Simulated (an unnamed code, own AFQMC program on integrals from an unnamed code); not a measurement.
# WNH2+ (singlet): quantum Monte Carlo beside coupled cluster, def2-TZVP

How near does AFQMC come to the top of the ladder for WNH2+ (singlet)?

The runs use the unnamed code, Gaussian basis, and an in-house AFQMC program on its integrals; all values are calculated; def2-TZVP, frozen cores.

The runs, in order: CCSD(T) on RHF; PBE (unrestricted); CCSDT(Q) on RHF; r2SCAN (unrestricted); PBE0 (unrestricted); B3LYP (unrestricted); wB97M-V (unrestricted); B2PLYP (unrestricted); Phaseless AFQMC, CISD trial on RHF; Phaseless AFQMC, single-determinant trial on RHF; Free-projection AFQMC, CISD trial on RHF; UHF; CCSDT(Q) on UHF; Phaseless AFQMC, single-determinant trial on UHF; Free-projection AFQMC, CISD trial on UHF.

2 further runs of the same task are left out: 1 for a known fault of the program, 1 that didn't finish.

### Step 1. The geometry

The geometry is a PBE0/def2-TZVP stationary point (not a proven minimum). No spin-orbit coupling is included. Elements past krypton take def2 core potentials.

4 atoms, charge 1, spin multiplicity 1.

Atoms are counted from 1 here; the program's logs count them from 0.

Bond lengths: W1–N2 1.808 Å, W1–H3 2.393 Å, N2–H3 1.033 Å, N2–H4 1.018 Å. Angles: N2–W1–H3 23.6°, W1–N2–H3 111.9°, W1–N2–H4 135.0°, H3–N2–H4 113.1°, W1–H3–N2 44.5°.

### Step 2. CCSD(T) on RHF

File in.yaml:

```yaml
crystal:
  periodic: [false, false, false]
  atoms:
    - {symbol: W, position_ang: [0.000000, 0.000000, 0.150514]}
    - {symbol: N, position_ang: [0.000000, -0.014412, -1.657340]}
    - {symbol: H, position_ang: [0.000000, 0.940709, -2.050345]}
    - {symbol: H, position_ang: [0.000000, -0.740427, -2.371239]}
basis:
  gaussian: {orbitals: def2-TZVP}
total_charge: 1
magnetization: {spin_polarized: false}
correlation: {method: ccsd_t, electrons: outside_noble_gas, hamiltonian_folder: ham}
```

Started as:

```sh
$ dft run in.yaml --threads 1 --pin off --events-out ev --progress --plain --max-ram 24576MiB --backend cuda --devices 0, --max-vram 18GiB
```

Log (excerpt; [...] marks lines left out):

```text
Functional definition: HF
  name "HF"
  cite "Fock, Z. Phys. 61, 126 (1930) doi:10.1007/BF01340294"
  parent pbe
[...]
671 factors; integrals over basis functions are off by at most 1.4e-3 eV
[...]
mean field -3310.11628946 eV, -121.6445299603 hartree, gradient 1.5e-6 eV, S^2 0.000000; 20 other end points of the search recorded, 0 dependent functions left out; unrestricted orbitals would lower it
[...]
determinant -3310.11628946 eV, -121.6445299603 hartree, with singles and doubles -3319.65906469 eV, -121.9952204815 hartree
determinant -3310.11142082 eV, -121.6443510412 hartree, with singles and doubles -3319.66078374 eV, -121.9952836554 hartree
determinant -3309.46070451 eV, -121.6204376578 hartree, with singles and doubles -3318.73076837 eV, -121.9611062212 hartree
determinant -3309.17442079 eV, -121.6099169250 hartree, with singles and doubles -3318.62968417 eV, -121.9573914451 hartree
determinant -3307.65744497 eV, -121.5541690919 hartree, with singles and doubles -3316.76933630 eV, -121.8890249218 hartree
determinant -3307.03002442 eV, -121.5311118121 hartree, with singles and doubles -3316.50267287 eV, -121.8792252216 hartree
determinant -3310.11628946 eV, -121.6445299603 hartree, with singles and doubles -3319.61439558 eV, -121.9935789220 hartree
determinant -3310.11142082 eV, -121.6443510412 hartree, with singles and doubles -3319.62589582 eV, -121.9940015483 hartree
determinant -3310.11142082 eV, -121.6443510412 hartree, with singles and doubles -3319.59929790 eV, -121.9930240926 hartree
determinant -3309.46070451 eV, -121.6204376578 hartree, with singles and doubles -3318.67940164 eV, -121.9592185287 hartree
determinant -3309.17442079 eV, -121.6099169250 hartree, with singles and doubles -3318.56585643 eV, -121.9550458192 hartree
determinant -3307.65744497 eV, -121.5541690919 hartree, with singles and doubles -3316.70558964 eV, -121.8866822756 hartree
determinant -3307.03002442 eV, -121.5311118121 hartree, with singles and doubles -3316.42438776 eV, -121.8763482971 hartree
determinant -3310.11142082 eV, -121.6443510412 hartree, with singles and doubles -3319.62589623 eV, -121.9940015631 hartree
unrestricted determinant -3311.85408213 eV, -121.7083926631 hartree, S^2 2.0005
5 core orbitals not correlated: weight in the atoms' cores, before any rotation towards them, 0.993 or more for the frozen orbitals, at most 0.004 for the correlated occupied ones
reference -3310.11142082 eV, -121.6443510412 hartree; 6, 6 occupied and 72, 72 virtual orbitals, 671 factors
second order -9.01652670 eV of doubles, -0.00000000 eV of singles
cycle   1  -9.51447659 eV  change   -1.6e-6 eV  update   8.1e-6
perturbative correction -0.55163449 eV, -0.0202721938 hartree
Total energy: -3320.17753191 eV, -122.0142738006 hartree
```

It took 24 s on 1 × NVIDIA H100 80GB HBM3 with 1 thread of AMD EPYC 7R13 (Zen 3), shared host; peak host memory 1.7 GiB.

From the report: correlation -10.0661 eV; T1 0.033; largest double amplitude 0.17.

This run also writes the integrals to the folder ham.

### Step 3. PBE (unrestricted)

in.yaml: that of step 2 with these lines changed.

```diff
@@ -10,3 +10,4 @@
 total_charge: 1
-magnetization: {spin_polarized: false}
-correlation: {method: ccsd_t, electrons: outside_noble_gas, hamiltonian_folder: ham}
+magnetization: {spin_polarized: true, initial_magnetization: 0}
+hamiltonian: {xc: {name: PBE}}
+output: {orbitals: {seedname: orbitals}}
```

Started as:

```sh
$ dft run in.yaml --threads 1 --pin off --events-out ev --progress --plain --max-ram 8192MiB --backend cpu
```

Log (excerpt; [...] marks lines left out):

```text
Functional definition: PBE
  name "PBE"
  cite "Perdew, Burke & Ernzerhof, Phys. Rev. Lett. 77, 3865 (1996) doi:10.1103/PhysRevLett.77.3865"
  parent pbe
[...]
567 factors; their error is unknown
[...]
mean field -3337.37314394 eV, -122.6462008869 hartree, gradient 2.1e-6 eV, S^2 1.923897; 17 other end points of the search recorded, 0 dependent functions left out
reference -3337.37318131 eV, -122.6462022604 hartree; 11, 11 occupied and 72, 72 virtual orbitals, 567 factors
Total energy: -3337.37318131 eV, -122.6462022604 hartree
```

Wall time 35 s (1 thread of AMD EPYC 7R13 (Zen 3), shared host); peak memory 1.7 GiB.

From the report: ⟨S²⟩ of the determinant 1.924 (pure singlet: 0.00). The determinant is far from a pure spin state, so its energy mixes those of several spin states (harmless only where they are near-degenerate, as at dissociation).

### Step 4. CCSDT(Q) on RHF

in.yaml: that of step 3 with these lines changed.

```diff
@@ -10,4 +10,3 @@
 total_charge: 1
-magnetization: {spin_polarized: true, initial_magnetization: 0}
-hamiltonian: {xc: {name: PBE}}
-output: {orbitals: {seedname: orbitals}}
+magnetization: {spin_polarized: false}
+correlation: {method: ccsdt_q, electrons: outside_noble_gas}
```

Started as:

```sh
$ dft run in.yaml --threads 1 --pin off --events-out ev --progress --plain --max-ram 24576MiB --backend cuda --devices 0, --max-vram 18GiB
```

Log (excerpt; [...] marks lines left out):

```text
Functional definition: HF
  name "HF"
  cite "Fock, Z. Phys. 61, 126 (1930) doi:10.1007/BF01340294"
  parent pbe
[...]
1226 factors; integrals over basis functions are off by at most 2.5e-7 eV
[...]
mean field -3310.11630850 eV, -121.6445306600 hartree, gradient 1.5e-6 eV, S^2 0.000000; 20 other end points of the search recorded, 0 dependent functions left out; unrestricted orbitals would lower it
[...]
determinant -3310.11630850 eV, -121.6445306600 hartree, with singles and doubles -3319.65910424 eV, -121.9952219349 hartree
determinant -3310.11143976 eV, -121.6443517371 hartree, with singles and doubles -3319.66082474 eV, -121.9952851622 hartree
determinant -3309.46072540 eV, -121.6204384255 hartree, with singles and doubles -3318.73080929 eV, -121.9611077250 hartree
[...]
determinant -3307.65746710 eV, -121.5541699051 hartree, with singles and doubles -3316.70561869 eV, -121.8866833429 hartree
determinant -3307.03004767 eV, -121.5311126664 hartree, with singles and doubles -3316.42441130 eV, -121.8763491622 hartree
determinant -3310.11143976 eV, -121.6443517371 hartree, with singles and doubles -3319.62591957 eV, -121.9940024210 hartree
[...]
unrestricted determinant -3311.85410246 eV, -121.7083934100 hartree, S^2 2.0005
5 core orbitals not correlated: weight in the atoms' cores, before any rotation towards them, 0.993 or more for the frozen orbitals, at most 0.004 for the correlated occupied ones
reference -3310.11143976 eV, -121.6443517371 hartree; 6, 6 occupied and 72, 72 virtual orbitals, 1226 factors
second order -9.01655631 eV of doubles, -0.00000000 eV of singles
cycle   1  -8.97131806 eV  change    4.5e-2 eV  update   1.3e-1
[...]
cycle  74  -10.22171050 eV  change   -1.2e-7 eV  update   1.9e-7
perturbative correction -0.07564416 eV, -0.0027798717 hartree
Total energy: -3320.40879442 eV, -122.0227725411 hartree
```

Run time: 36 s. Hardware: 1 × NVIDIA H100 80GB HBM3 with 1 thread of AMD EPYC 7R13 (Zen 3), shared host; peak host memory 1.7 GiB.

From the report: correlation -10.2974 eV; T1 0.043; largest double amplitude 0.36.

### Step 5. r2SCAN (unrestricted)

in.yaml: that of step 4 with these lines changed.

```diff
@@ -10,3 +10,3 @@
 total_charge: 1
-magnetization: {spin_polarized: false}
-correlation: {method: ccsdt_q, electrons: outside_noble_gas}
+magnetization: {spin_polarized: true, initial_magnetization: 0}
+hamiltonian: {xc: {name: r2SCAN}}
```

Started as:

```sh
$ dft run in.yaml --threads 1 --pin off --events-out ev --progress --plain --max-ram 8192MiB --backend cpu
```

Log (excerpt; [...] marks lines left out):

```text
Functional definition: r2SCAN
  name "r2SCAN"
  cite "Furness, Kaplan, Ning, Perdew & Sun, J. Phys. Chem. Lett. 11, 8208 (2020) doi:10.1021/acs.jpclett.0c02405"
  cite "Furness, Kaplan, Ning, Perdew & Sun, J. Phys. Chem. Lett. 11, 9248 (2020) doi:10.1021/acs.jpclett.0c03077"
  parent r2scan
[...]
567 factors; their error is unknown
[...]
mean field -3338.41234899 eV, -122.6843909681 hartree, gradient 1.9e-6 eV, S^2 1.963392; 16 other end points of the search recorded, 0 dependent functions left out
reference -3338.41236473 eV, -122.6843915465 hartree; 11, 11 occupied and 72, 72 virtual orbitals, 567 factors
Total energy: -3338.41236473 eV, -122.6843915465 hartree
```

Wall time 78 s (1 thread of AMD EPYC 7R13 (Zen 3), shared host); peak memory 1.7 GiB.

From the report: ⟨S²⟩ of the determinant 1.963 (pure singlet: 0.00). The determinant is far from a pure spin state, so its energy mixes those of several spin states (harmless only where they are near-degenerate, as at dissociation).

### Step 6. PBE0 (unrestricted)

in.yaml: that of step 5 with these lines changed.

```diff
@@ -11,2 +11,3 @@
 magnetization: {spin_polarized: true, initial_magnetization: 0}
-hamiltonian: {xc: {name: r2SCAN}}
+hamiltonian: {xc: {name: PBE0}}
+output: {orbitals: {seedname: orbitals}}
```

The command is unchanged.

Log (excerpt; [...] marks lines left out):

```text
Functional definition: PBE0
  name "PBE0"
  cite "Adamo & Barone, J. Chem. Phys. 110, 6158 (1999) doi:10.1063/1.478522"
  cite "Perdew, Burke & Ernzerhof, Phys. Rev. Lett. 77, 3865 (1996) doi:10.1103/PhysRevLett.77.3865"
  parent pbe
[...]
643 factors; their error is unknown
[...]
mean field -3336.12894026 eV, -122.6004772452 hartree, gradient 2.1e-6 eV, S^2 1.953565; 19 other end points of the search recorded, 0 dependent functions left out
reference -3336.12896791 eV, -122.6004782613 hartree; 11, 11 occupied and 72, 72 virtual orbitals, 643 factors
Total energy: -3336.12896791 eV, -122.6004782613 hartree
```

Wall time 30 s (1 thread of AMD EPYC 7R13 (Zen 3), shared host); peak memory 1.7 GiB.

From the report: ⟨S²⟩ of the determinant 1.954 (pure singlet: 0.00). The determinant is far from a pure spin state, so its energy mixes those of several spin states (harmless only where they are near-degenerate, as at dissociation).

### Step 7. B3LYP (unrestricted)

in.yaml: that of step 6 with these lines changed.

```diff
@@ -11,3 +11,2 @@
 magnetization: {spin_polarized: true, initial_magnetization: 0}
-hamiltonian: {xc: {name: PBE0}}
-output: {orbitals: {seedname: orbitals}}
+hamiltonian: {xc: {name: B3LYP}}
```

Same command.

Log (excerpt; [...] marks lines left out):

```text
Functional definition: B3LYP
  name "B3LYP"
  cite "Stephens, Devlin, Chabalowski & Frisch, J. Phys. Chem. 98, 11623 (1994) doi:10.1021/j100096a001"
  cite "Becke, Phys. Rev. A 38, 3098 (1988) doi:10.1103/PhysRevA.38.3098"
  cite "Lee, Yang & Parr, Phys. Rev. B 37, 785 (1988) doi:10.1103/PhysRevB.37.785"
  cite "Vosko, Wilk & Nusair, Can. J. Phys. 58, 1200 (1980) doi:10.1139/p80-159"
[...]
636 factors; their error is unknown
[...]
mean field -3338.84206234 eV, -122.7001826426 hartree, gradient 2.6e-6 eV, S^2 1.921793; 19 other end points of the search recorded, 0 dependent functions left out
reference -3338.84225690 eV, -122.7001897926 hartree; 11, 11 occupied and 72, 72 virtual orbitals, 636 factors
Total energy: -3338.84225690 eV, -122.7001897926 hartree
```

Run time: 32 s. Hardware: 1 thread of AMD EPYC 7R13 (Zen 3), shared host; peak memory 1.7 GiB.

From the report: ⟨S²⟩ of the determinant 1.922 (pure singlet: 0.00). The determinant is far from a pure spin state, so its energy mixes those of several spin states (harmless only where they are near-degenerate, as at dissociation).

### Step 8. wB97M-V (unrestricted)

in.yaml: that of step 7 with these lines changed.

```diff
@@ -11,2 +11,3 @@
 magnetization: {spin_polarized: true, initial_magnetization: 0}
-hamiltonian: {xc: {name: B3LYP}}
+hamiltonian: {xc: {name: wB97M-V}}
+output: {orbitals: {seedname: orbitals}}
```

Same command.

Log (excerpt; [...] marks lines left out):

```text
Functional definition: wB97M-V
  name "wB97M-V"
  cite "Mardirossian & Head-Gordon, J. Chem. Phys. 144, 214110 (2016) doi:10.1063/1.4952647"
  cite "Becke, J. Chem. Phys. 107, 8554 (1997) doi:10.1063/1.475007"
  cite "Vydrov & Van Voorhis, J. Chem. Phys. 133, 244103 (2010) doi:10.1063/1.3521275"
  # Of w^i u^j: cxij and so on, Table III.
[...]
  gx(w, u) = 1 - cx + cx01*u + cx10*w
  gss(w, u) = css00 + css04*u^4 + css10*w + css20*w^2 + css43*w^4*u^3
  gos(w, u) = cos00 + cos10*w + (cos20 + cos21*u)*w^2 + (cos60 + cos61*u)*w^6
[...]
      + integral(e_c_pw_mod_opposite_spin*gos(b97_w_opposite, b97_u_opposite)) + vv10(b, c)
611 factors; their error is unknown
148 factors; integrals over basis functions are off by at most 2.1e-5 eV
[...]
mean field -3334.86196487 eV, -122.5539167584 hartree, gradient 3.6e-6 eV, S^2 1.872782; 10 other end points of the search recorded, 0 dependent functions left out
reference -3334.86200765 eV, -122.5539183305 hartree; 11, 11 occupied and 72, 72 virtual orbitals, 611 factors
Total energy: -3334.86200765 eV, -122.5539183305 hartree
```

It took 4.1 min on 1 thread of AMD EPYC 7R13 (Zen 3), shared host; peak memory 1.7 GiB.

From the report: ⟨S²⟩ of the determinant 1.873 (pure singlet: 0.00). The determinant is far from a pure spin state, so its energy mixes those of several spin states (harmless only where they are near-degenerate, as at dissociation).

### Step 9. B2PLYP (unrestricted)

in.yaml: that of step 8 with these lines changed.

```diff
@@ -11,3 +11,3 @@
 magnetization: {spin_polarized: true, initial_magnetization: 0}
-hamiltonian: {xc: {name: wB97M-V}}
-output: {orbitals: {seedname: orbitals}}
+hamiltonian: {xc: {name: B2PLYP}}
+correlation: {electrons: outside_noble_gas}
```

Launched as before.

Log (excerpt; [...] marks lines left out):

```text
Functional definition: B2PLYP
  name "B2PLYP"
  cite "Grimme, J. Chem. Phys. 124, 034108 (2006) doi:10.1063/1.2148954"
  cite "Becke, Phys. Rev. A 38, 3098 (1988) doi:10.1103/PhysRevA.38.3098"
  cite "Lee, Yang & Parr, Phys. Rev. B 37, 785 (1988) doi:10.1103/PhysRevB.37.785"
[...]
671 factors; integrals over basis functions are off by at most 1.4e-3 eV
[...]
mean field -3328.56584911 eV, -122.3225387720 hartree, gradient 1.3e-8 eV, S^2 1.963843; 24 other end points of the search recorded, 0 dependent functions left out
5 core orbitals not correlated: weight in the atoms' cores, before any rotation towards them, 0.994 or more for the frozen orbitals, at most 0.003 for the correlated occupied ones
reference -3328.56597053 eV, -122.3225432338 hartree; 6, 6 occupied and 72, 72 virtual orbitals, 671 factors
second order -10.72791351 eV of doubles, -0.00000000 eV of singles
Total energy: -3331.46250718 eV, -122.4289889923 hartree
```

It took 69 s on 1 thread of AMD EPYC 7R13 (Zen 3), shared host; peak memory 1.7 GiB.

From the report: ⟨S²⟩ of the determinant 1.964 (pure singlet: 0.00). The determinant is far from a pure spin state, so its energy mixes those of several spin states (harmless only where they are near-degenerate, as at dissociation).

### Step 10. Phaseless AFQMC, CISD trial on RHF

It reads the integrals that the CCSD(T) run on this determinant wrote.

Started as:

```sh
$ afqmc ham --method phaseless --trial cisd --walkers 4000 --populations 20 --least-time 60 --time-step 0.005 --steps-per-block 50 --equilibration-blocks 40 --max-blocks 4000 --target-error 0.00021 --factor-cut 1e-05 --seed 7385 --release-times 0.24,0.51,0.99,1.62,2.4 --release-step 0.03 --release-every 3 --taylor-order 6
```

Log:

```text
orbitals 78  electrons 6 6  factors 619 of 671
reference energy -121.64435104 Eh
CCSD correlation -0.34965045 Eh in 41 cycles, weight of the determinant in the CISD state 0.8034
energy of the start -121.993990 Eh
 block  time / (1/Eh)  mean weight  energy / Eh
     1     0.250  1.0000  -121.990211
     2     0.500  0.9998  -121.995028
     3     0.750  0.9996  -121.999786
     4     1.000  1.0002  -122.004049
     5     1.250  1.0000  -122.004895
     6     1.500  1.0000  -122.006680
     7     1.750  1.0003  -122.007759
     8     2.000  0.9998  -122.007882
     9     2.250  0.9999  -122.006923
    10     2.500  0.9994  -122.008021
    15     3.750  1.0002  -122.010813
    22     5.500  1.0001  -122.014290
    29     7.250  0.9998  -122.015088
    36     9.000  0.9999  -122.014568
    43    10.750  1.0002  -122.015920
    50    12.500  1.0003  -122.016612
    57    14.250  1.0004  -122.020897
    64    16.000  0.9997  -122.016198
    71    17.750  1.0000  -122.017108
    78    19.500  1.0004  -122.016806
    85    21.250  0.9995  -122.012894
    92    23.000  1.0002  -122.017294
    99    24.750  1.0008  -122.018953
   106    26.500  0.9999  -122.017431
   113    28.250  0.9998  -122.018577
   120    30.000  0.9995  -122.017669
   127    31.750  0.9997  -122.013909
   134    33.500  1.0002  -122.017535
   141    35.250  1.0003  -122.016488
   148    37.000  1.0001  -122.014948
   155    38.750  1.0003  -122.020482
   162    40.500  1.0003  -122.018237
   169    42.250  1.0000  -122.017253
   176    44.000  0.9998  -122.017378
   183    45.750  0.9999  -122.018289
   190    47.500  0.9996  -122.015656
   197    49.250  1.0002  -122.018079
   204    51.000  0.9999  -122.018148
   211    52.750  0.9997  -122.016204
   218    54.500  0.9999  -122.017465
   225    56.250  0.9996  -122.019180
   232    58.000  0.9998  -122.016946
   239    59.750  1.0003  -122.017938
   246    61.500  0.9999  -122.017152
   253    63.250  0.9999  -122.018592
   260    65.000  1.0001  -122.014174
   267    66.750  1.0004  -122.017483
   274    68.500  0.9998  -122.014205
   281    70.250  1.0002  -122.019004
   288    72.000  0.9997  -122.015670
error from the spread of 20 populations
released: time / (1/Eh)  energy / Eh  error  mean overlap
  0.24  -122.017281  0.000247  0.9986
  0.51  -122.018001  0.000240  0.9946
  0.99  -122.017594  0.000779  0.9900
  1.62  -122.018237  0.000410  0.9896
  2.40  -122.018698  0.000442  0.9795
energy -122.016656 +/- 0.000190 Eh
```

Energy -3320.2424 ± 0.0052 eV. Caveats: constraint bias not in the error.

### Step 11. Phaseless AFQMC, single-determinant trial on RHF

It reads the integrals that the CCSD(T) run on this determinant wrote.

Started as:

```sh
$ afqmc ham --method phaseless --trial hf --walkers 4000 --populations 20 --least-time 40 --time-step 0.005 --steps-per-block 20 --equilibration-blocks 160 --max-blocks 4000 --target-error 0.0010500000000000002 --factor-cut 1e-05 --seed 4912 --taylor-order 6
```

Log:

```text
orbitals 78  electrons 6 6  factors 619 of 671
reference energy -121.64435104 Eh
CCSD correlation -0.34965045 Eh in 41 cycles, weight of the determinant in the CISD state 0.8034
energy of the start -121.644351 Eh
 block  time / (1/Eh)  mean weight  energy / Eh
     1     0.100  1.0017  -121.743230
     2     0.200  1.0025  -121.803925
     3     0.300  1.0025  -121.846307
     4     0.400  1.0018  -121.877603
     5     0.500  1.0017  -121.905799
     6     0.600  1.0013  -121.924917
     7     0.700  1.0010  -121.931807
     8     0.800  1.0009  -121.942069
     9     0.900  1.0010  -121.949387
    10     1.000  1.0003  -121.960288
    13     1.300  1.0001  -121.973669
    19     1.900  1.0002  -121.985612
    25     2.500  1.0001  -122.000662
    31     3.100  0.9999  -122.001267
    37     3.700  0.9999  -121.999357
    43     4.300  1.0001  -121.997652
    49     4.900  0.9998  -122.002477
    55     5.500  1.0004  -122.011209
    61     6.100  1.0001  -122.018617
    67     6.700  1.0003  -122.016857
    73     7.300  0.9997  -122.011948
    79     7.900  1.0002  -122.022074
    85     8.500  1.0000  -122.028620
    91     9.100  1.0001  -122.023401
    97     9.700  0.9998  -122.024290
   103    10.300  0.9997  -122.017693
   109    10.900  0.9998  -122.022014
   115    11.500  1.0003  -122.029542
   121    12.100  0.9999  -122.014493
   127    12.700  0.9996  -122.017538
   133    13.300  1.0002  -122.019653
   139    13.900  0.9999  -122.007797
   145    14.500  1.0000  -122.024191
   151    15.100  1.0003  -122.021505
   157    15.700  0.9995  -122.023385
   163    16.300  1.0002  -122.022774
   169    16.900  1.0001  -122.020099
   175    17.500  1.0001  -122.022520
   181    18.100  1.0006  -122.022449
   187    18.700  1.0000  -122.026633
   193    19.300  0.9999  -122.016712
   199    19.900  1.0005  -122.016271
   205    20.500  1.0003  -122.018223
   211    21.100  1.0000  -122.022303
   217    21.700  1.0002  -122.017940
   223    22.300  0.9997  -122.028503
   229    22.900  0.9993  -122.010682
   235    23.500  1.0003  -122.010979
   241    24.100  1.0003  -122.025807
   247    24.700  0.9997  -122.016683
   253    25.300  0.9998  -122.018904
   259    25.900  1.0003  -122.015370
   265    26.500  0.9998  -122.017335
error from the spread of 20 populations
energy -122.018376 +/- 0.001324 Eh
```

Energy -3320.2892 ± 0.0360 eV. Caveats: constraint bias not in the error.

(Continued in part 2 of 2.)
